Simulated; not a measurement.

What does [NbOF4]- do in its first 8 fs with a Nosé-Hoover thermostat, with the temperature set to 500 K?

Program: an electronic-structure code, Gaussian basis. Level of theory: r2SCAN/def2-SVP. These are calculated values, not measurements.

2 further runs of the same task are left out: 2 set aside as unsound or not needed.

**1. The geometry**

The geometry comes from an earlier relaxation with r2SCAN-D4/def2-SVPD; it is a stationary point. Nb takes the def2 core potential; no spin-orbit term is included.

6 atoms, charge -1, spin multiplicity 1.

Atoms are counted from 1 here; the program's logs count them from 0.

Bond lengths: Nb1–O2 1.723 Å, Nb1–F3 1.937 Å, Nb1–F4 1.937 Å, Nb1–F5 1.937 Å, Nb1–F6 1.937 Å. Angles: O2–Nb1–F3 105.9°, O2–Nb1–F4 105.9°, O2–Nb1–F5 105.9°, O2–Nb1–F6 105.9°, F3–Nb1–F4 85.7°, F3–Nb1–F5 148.3°, F3–Nb1–F6 85.7°, F4–Nb1–F5 85.7°, F4–Nb1–F6 148.3°, F5–Nb1–F6 85.7°.

**2. The run**

Input file in.yaml:

```yaml
crystal:
  periodic: [false, false, false]
  atoms:
    - {symbol: Nb, position_ang: [0.000093, -0.000242, 0.065588]}
    - {symbol: O, position_ang: [0.002689, -0.006653, 1.788255]}
    - {symbol: F, position_ang: [1.862423, 0.013421, -0.466210]}
    - {symbol: F, position_ang: [-0.012367, 1.864836, -0.456519]}
    - {symbol: F, position_ang: [-1.863828, -0.009969, -0.460695]}
    - {symbol: F, position_ang: [0.010971, -1.861382, -0.470419]}
basis:
  gaussian: {orbitals: def2-SVP}
total_charge: -1
hamiltonian: {xc: {name: r2SCAN}}
md: {timestep: 0.5 fs, n_steps: 15, ensemble: nvt_nose_hoover, temperature: 500, initial_velocities: maxwell_boltzmann, seed: 606}
scf: {omitted_lower_state_checks: [starts]}
```

On the command line:

```bash
> dft run in.yaml --threads 4 --pin off --events-out ev --progress --plain --max-ram 3916MiB
```

Log, cut to the lines that bear on the results:

```text
Functional definition: r2SCAN
  name "r2SCAN"
  cite "Furness, Kaplan, Ning, Perdew & Sun, J. Phys. Chem. Lett. 11, 8208 (2020) doi:10.1021/acs.jpclett.0c02405"
  cite "Furness, Kaplan, Ning, Perdew & Sun, J. Phys. Chem. Lett. 11, 9248 (2020) doi:10.1021/acs.jpclett.0c03077"
  parent r2scan
[...]
1012 factors; their error is unknown
[...]
mean field -14461.95210212 eV, -531.4669370896 hartree, gradient 2.7e-5 eV, S^2 0.000000; 0 other end points of the search recorded, 0 dependent functions left out
[...]
reference -14461.95212697 eV, -531.4669380030 hartree; 29, 29 occupied and 72, 72 virtual orbitals, 1012 factors
md step     0: t =     0.00 fs  T =   500.0 K  F+E_penalty+E_count = -14461.95210212 eV  E_kin = 0.258520 eV  conserved = -14461.69358212 eV  (28 SCF iters)
[...]
md step     4: t =     2.00 fs  T =   485.9 K  F+E_penalty+E_count = -14461.94478297 eV  E_kin = 0.251208 eV  conserved = -14461.69357602 eV  (33 SCF iters)
[...]
md step     8: t =     4.00 fs  T =   454.7 K  F+E_penalty+E_count = -14461.92863778 eV  E_kin = 0.235078 eV  conserved = -14461.69356683 eV  (33 SCF iters)
[...]
md step    12: t =     6.00 fs  T =   410.9 K  F+E_penalty+E_count = -14461.90600101 eV  E_kin = 0.212475 eV  conserved = -14461.69355562 eV  (34 SCF iters)
[...]
md step    14: t =     7.00 fs  T =   386.1 K  F+E_penalty+E_count = -14461.89311626 eV  E_kin = 0.199617 eV  conserved = -14461.69354983 eV  (34 SCF iters)
[...]
md step    15: t =     7.50 fs  T =   373.2 K  F+E_penalty+E_count = -14461.88644160 eV  E_kin = 0.192958 eV  conserved = -14461.69354700 eV  (14 SCF iters)
Total energy: -14461.88646647 eV, -531.4645250240 hartree
Atom 0 at    -0.015746    -0.004860     0.067149 Å, force     1.159661    -0.511358    -0.108739 eV/Å
Atom 1 at     0.022069     0.048073     1.790129 Å, force    -0.145989    -0.216790    -0.215945 eV/Å
Atom 2 at     1.889565     0.054422    -0.486140 Å, force    -1.053562    -0.262099     0.272687 eV/Å
Atom 3 at     0.038209     1.831782    -0.417503 Å, force    -0.252158     0.465353    -0.230895 eV/Å
Atom 4 at    -1.870073    -0.029792    -0.478857 Å, force     0.206531     0.119926     0.112028 eV/Å
Atom 5 at     0.000636    -1.873007    -0.480557 Å, force     0.085517     0.404969     0.170864 eV/Å
Dipole moment:    -0.101124     0.014599    -0.167672 e Å
Checks for a lower state left out: starts
```

It took 37 s on 4 threads of Arm Neoverse V1, shared host.

**3. Frames and traces**

Step by step, with energies from the first frame:

| time (fs) | T (K) | potential (meV) | conserved (meV) | Nb1–F3 (Å) |
| --- | --- | --- | --- | --- |
| 0.0 | 500 | 0.0 | 0.00 | 1.937 |
| 0.5 | 498 | 0.9 | 0.00 | 1.941 |
| 1.0 | 495 | 2.4 | 0.00 | 1.944 |
| 1.5 | 491 | 4.6 | 0.00 | 1.948 |
| 2.0 | 486 | 7.3 | 0.01 | 1.952 |
| 2.5 | 480 | 10.6 | 0.01 | 1.955 |
| 3.0 | 472 | 14.4 | 0.01 | 1.959 |
| 3.5 | 464 | 18.7 | 0.01 | 1.962 |
| 4.0 | 455 | 23.5 | 0.01 | 1.966 |
| 4.5 | 445 | 28.6 | 0.02 | 1.969 |
| 5.0 | 434 | 34.1 | 0.02 | 1.972 |
| 5.5 | 423 | 40.0 | 0.02 | 1.975 |
| 6.0 | 411 | 46.1 | 0.03 | 1.977 |
| 6.5 | 399 | 52.5 | 0.03 | 1.980 |
| 7.0 | 386 | 59.0 | 0.03 | 1.983 |
| 7.5 | 373 | 65.7 | 0.03 | 1.985 |

Positions (Å) and forces (eV/Å) at 7.5 fs:

```xyz
6

Nb   -0.016   -0.005    0.067    1.160   -0.511   -0.109
O     0.022    0.048    1.790   -0.146   -0.217   -0.216
F     1.890    0.054   -0.486   -1.054   -0.262    0.273
F     0.038    1.832   -0.418   -0.252    0.465   -0.231
F    -1.870   -0.030   -0.479    0.207    0.120    0.112
F     0.001   -1.873   -0.481    0.086    0.405    0.171
```

**4. Outcome**

| quantity | value |
| --- | --- |
| length | 15 steps of 0.5 fs |
| temperature, first and last frame | 500, 373 K |
| temperature, second half | mean 416 K, from 373 to 455 K |
| swing of the potential | 66 meV |
| largest change of the conserved energy | 0.03 meV |
| range of Nb1–F3 | 1.937 to 1.985 Å |

The conserved energy moves by 0.03 meV, 0.1 % of the potential's swing, so the step is short enough for this stretch. Nb1–F3 swings most, by 0.05 Å; no bond breaks. A run of 8 fs gives no averages.
